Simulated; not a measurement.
**Ionisation of C: one atom, several choices of exchange strength α**

Aim: the ionisation energy of C ([He] 2s2 2p2) to C⁺ ([He] 2s2 2p1) for each choice of exchange strength α, and which comes nearest the tabulated value.

Program: a radial shooting solver on a logarithmic mesh, Libxc functionals. Level of theory: scalar-relativistic Kohn-Sham, spin-polarised, spherical densities, point nucleus; open shells are filled with parallel spins first. These are calculated values, not measurements, unless marked.

**1. Starting point**

| Item | Value |
| --- | --- |
| element | carbon (Z = 6) |
| charge | 0 |
| electrons | 6 |
| configuration | [He] 2s2 2p2 |
| ion | C⁺, [He] 2s2 2p1 |
| choices | α = 0.665; α = 0.667; α = 0.871; α = 0.941; α = 0.951 |

Outer shells as boxes (Hund's rule):

C
```
[He] core
2s [↑↓]
2p [↑ ][↑ ][  ]
```

C⁺
```
[He] core
2s [↑↓]
2p [↑ ][  ][  ]
```

**2. α = 0.665: C**

The run's settings:

```text
Z 6
configuration [He] 2s2 2p2
relativity scalar-relativistic
functional xalpha 0.665
spin polarised
nucleus point
c 137.035999084
```

**3. α = 0.665: C⁺**

The run's settings:

```text
Z 6
configuration [He] 2s2 2p1
relativity scalar-relativistic
functional xalpha 0.665
spin polarised
nucleus point
c 137.035999084
```

**4. α = 0.667: C**

The run's settings:

```text
Z 6
configuration [He] 2s2 2p2
relativity scalar-relativistic
functional xalpha 0.667
spin polarised
nucleus point
c 137.035999084
```

**5. α = 0.667: C⁺**

The run's settings:

```text
Z 6
configuration [He] 2s2 2p1
relativity scalar-relativistic
functional xalpha 0.667
spin polarised
nucleus point
c 137.035999084
```

**6. α = 0.871: C**

The run's settings:

```text
Z 6
configuration [He] 2s2 2p2
relativity scalar-relativistic
functional xalpha 0.871
spin polarised
nucleus point
c 137.035999084
```

**7. α = 0.871: C⁺**

The run's settings:

```text
Z 6
configuration [He] 2s2 2p1
relativity scalar-relativistic
functional xalpha 0.871
spin polarised
nucleus point
c 137.035999084
```

**8. α = 0.941: C**

The run's settings:

```text
Z 6
configuration [He] 2s2 2p2
relativity scalar-relativistic
functional xalpha 0.941
spin polarised
nucleus point
c 137.035999084
```

**9. α = 0.941: C⁺**

The run's settings:

```text
Z 6
configuration [He] 2s2 2p1
relativity scalar-relativistic
functional xalpha 0.941
spin polarised
nucleus point
c 137.035999084
```

**10. α = 0.951: C**

The run's settings:

```text
Z 6
configuration [He] 2s2 2p2
relativity scalar-relativistic
functional xalpha 0.951
spin polarised
nucleus point
c 137.035999084
```

**11. α = 0.951: C⁺**

The run's settings:

```text
Z 6
configuration [He] 2s2 2p1
relativity scalar-relativistic
functional xalpha 0.951
spin polarised
nucleus point
c 137.035999084
```

What does the calculation give? Wanted: for each run, exchange strength α; E(C); Δ-SCF; −ε(HOMO); <r> HOMO; error.

As calculated:

```
exchange strength α  E(C) (hartree)  Δ-SCF (eV)  −ε(HOMO) (eV)  <r> HOMO (bohr)  error (eV)
          α = 0.665       -37.11703      10.750          5.311            1.769       -0.51
          α = 0.667       -37.13027      10.776          5.333            1.767       -0.48
          α = 0.871       -38.50104      13.587          7.790            1.617       +2.33
          α = 0.941       -38.98057      14.621          8.717            1.573       +3.36
          α = 0.951       -39.04946      14.771          8.853            1.567       +3.51
```

The NIST Atomic Spectra Database lists 11.260 eV (measured). The smallest miss is that of α = 0.667 (-0.48 eV), the largest that of α = 0.951 (+3.51 eV). The ionisation energies span 4.02 eV, the total energies of C 52.6 eV: most of the change in the total cancels in the difference. α = 2/3 is LDA exchange; there is no correlation term. The tabulated value is met near α = 0.70. Open shells are spherical and high-spin; term and fine-structure splittings are not resolved.

**Sources of the measured values.**

NIST Atomic Spectra Database reports: ionisation energy of C 11.2603 eV.

Timing: 10 timed runs behind this took 0.05 s of wall time each, on one thread (processor not recorded).
